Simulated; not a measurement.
# SiGeCl (quartet): relaxing a cheap start

Aim: relax a generated start of SiGeCl (quartet) and see which bonds hold.

Method: UKS PBE0/def2-TZVP; program: unnamed code, Gaussian basis.

**1. Where the work starts**

3 atoms, charge 0, spin multiplicity 4.

Atoms are counted from 1 here; the program's logs count them from 0.

Bond lengths: Cl1–Ge2 2.239 Å, Ge2–Si3 2.372 Å. Angles: Cl1–Ge2–Si3 101.6°.

The start was built by rule and, where that kept it together, relaxed with GFN2-xTB. Sticks and bond lists go by distance. No spin-orbit coupling is included. 

**2. The run**

Contents of in.yaml:

```yaml
crystal:
  periodic: [false, false, false]
  atoms:
    - {symbol: Cl, position_ang: [-1.641959, -0.781931, -0.006982]}
    - {symbol: Ge, position_ang: [0.054547, 0.679647, 0.005713]}
    - {symbol: Si, position_ang: [1.931605, -0.770779, -0.005963]}
basis:
  gaussian: {orbitals: def2-TZVP}
magnetization: {spin_polarized: true, initial_magnetization: 3}
hamiltonian: {xc: pbe0}
relax: {f_tol: 0.004, max_steps: 80}
```

Run with:

```bash
> dft run in.yaml --threads 1 --pin off --events-out ev --progress --plain --max-ram 2176MiB
```

Log, shortened:

```text
Functional definition: PBE0
  name "PBE0"
  cite "Adamo & Barone, J. Chem. Phys. 110, 6158 (1999) doi:10.1063/1.478522"
  cite "Perdew, Burke & Ernzerhof, Phys. Rev. Lett. 77, 3865 (1996) doi:10.1103/PhysRevLett.77.3865"
  parent pbe
[...]
937 factors; their error is unknown
[...]
mean field -76902.89915867 eV, -2826.1294174240 hartree, gradient 5.0e-5 eV, S^2 3.754450; 0 other end points of the search recorded, 0 dependent functions left out
[...]
reference -76902.89918321 eV, -2826.1294183258 hartree; 33, 30 occupied and 89, 92 virtual orbitals, 937 factors
relax step   1: F+E_penalty+E_count = -76902.89915867 eV  Δ(F+E_penalty+E_count) = +0.000e0 eV  max|allowed force component| = 5.809e-1 eV/Å  Δτ_max = 0.0000 Å  (36 SCF iters, accepted)
[...]
relax step   3: F+E_penalty+E_count = -76902.93083559 eV  Δ(F+E_penalty+E_count) = -3.111e-3 eV  max|allowed force component| = 5.663e-2 eV/Å  Δτ_max = 0.0222 Å  (36 SCF iters, accepted)
[...]
relax step   4: F+E_penalty+E_count = -76902.93102592 eV  Δ(F+E_penalty+E_count) = -1.903e-4 eV  max|allowed force component| = 3.324e-3 eV/Å  Δτ_max = 0.0051 Å  (37 SCF iters, accepted)
937 factors; their error is unknown
[...]
mean field -76902.93102592 eV, -2826.1305885236 hartree, gradient 4.0e-5 eV, S^2 3.754598; 3 other end points of the search recorded, 0 dependent functions left out
[...]
reference -76902.93105084 eV, -2826.1305894396 hartree; 33, 30 occupied and 89, 92 virtual orbitals, 937 factors
Total energy: -76902.93105084 eV, -2826.1305894396 hartree
Atom 0 at    -1.701993    -0.733821    -0.006594 Å, force    -0.003055    -0.001911    -0.000017 eV/Å
Atom 1 at     0.028703     0.607281     0.005100 Å, force     0.003324     0.001330     0.000012 eV/Å
Atom 2 at     2.017483    -0.746523    -0.005737 Å, force    -0.000269     0.000580     0.000005 eV/Å
Dipole moment:     0.237444     0.234433     0.002027 e Å
```

It took 36 s on 1 thread of Arm Neoverse V2, shared host; peak memory 0.33 GiB.

The steps of the relaxation:

| step | energy from step 1 (eV) | largest force component (eV/Å) |
| --- | --- | --- |
| 1 | 0.0000 | 0.5809 |
| 2 | -0.0286 | 0.2047 |
| 3 | -0.0317 | 0.0566 |
| 4 | -0.0319 | 0.0033 |

Distances of close pairs at the start and the end, largest changes first:

```
   bond  before (Å)  after (Å)  change (Å)
Cl1–Ge2       2.239      2.190      -0.050
Ge2–Si3       2.372      2.406      +0.034
```

Mulliken charges at the end point, from the report:

```
atom  value (e)
 Cl1      -0.29
 Ge2       0.33
 Si3      -0.04
```

At the end: Bond lengths: Cl1–Ge2 2.190 Å, Ge2–Si3 2.406 Å. Angles: Cl1–Ge2–Si3 108.0°.

**3. What came out**

| quantity | value |
| --- | --- |
| steps | 4 |
| energy gained | 0.032 eV |
| shift from the start (rms) | 0.081 Å |
| total energy | -76902.9311 eV |
| dipole moment | 1.60 D |
| ⟨S²⟩ | 3.755 |

In words: The bonds of the start are those of the end. Cl1–Ge2 went from 2.239 to 2.190 Å. No vibrations were run, so this is a stationary point, not a proven minimum, and this spin need not be the ground state's.
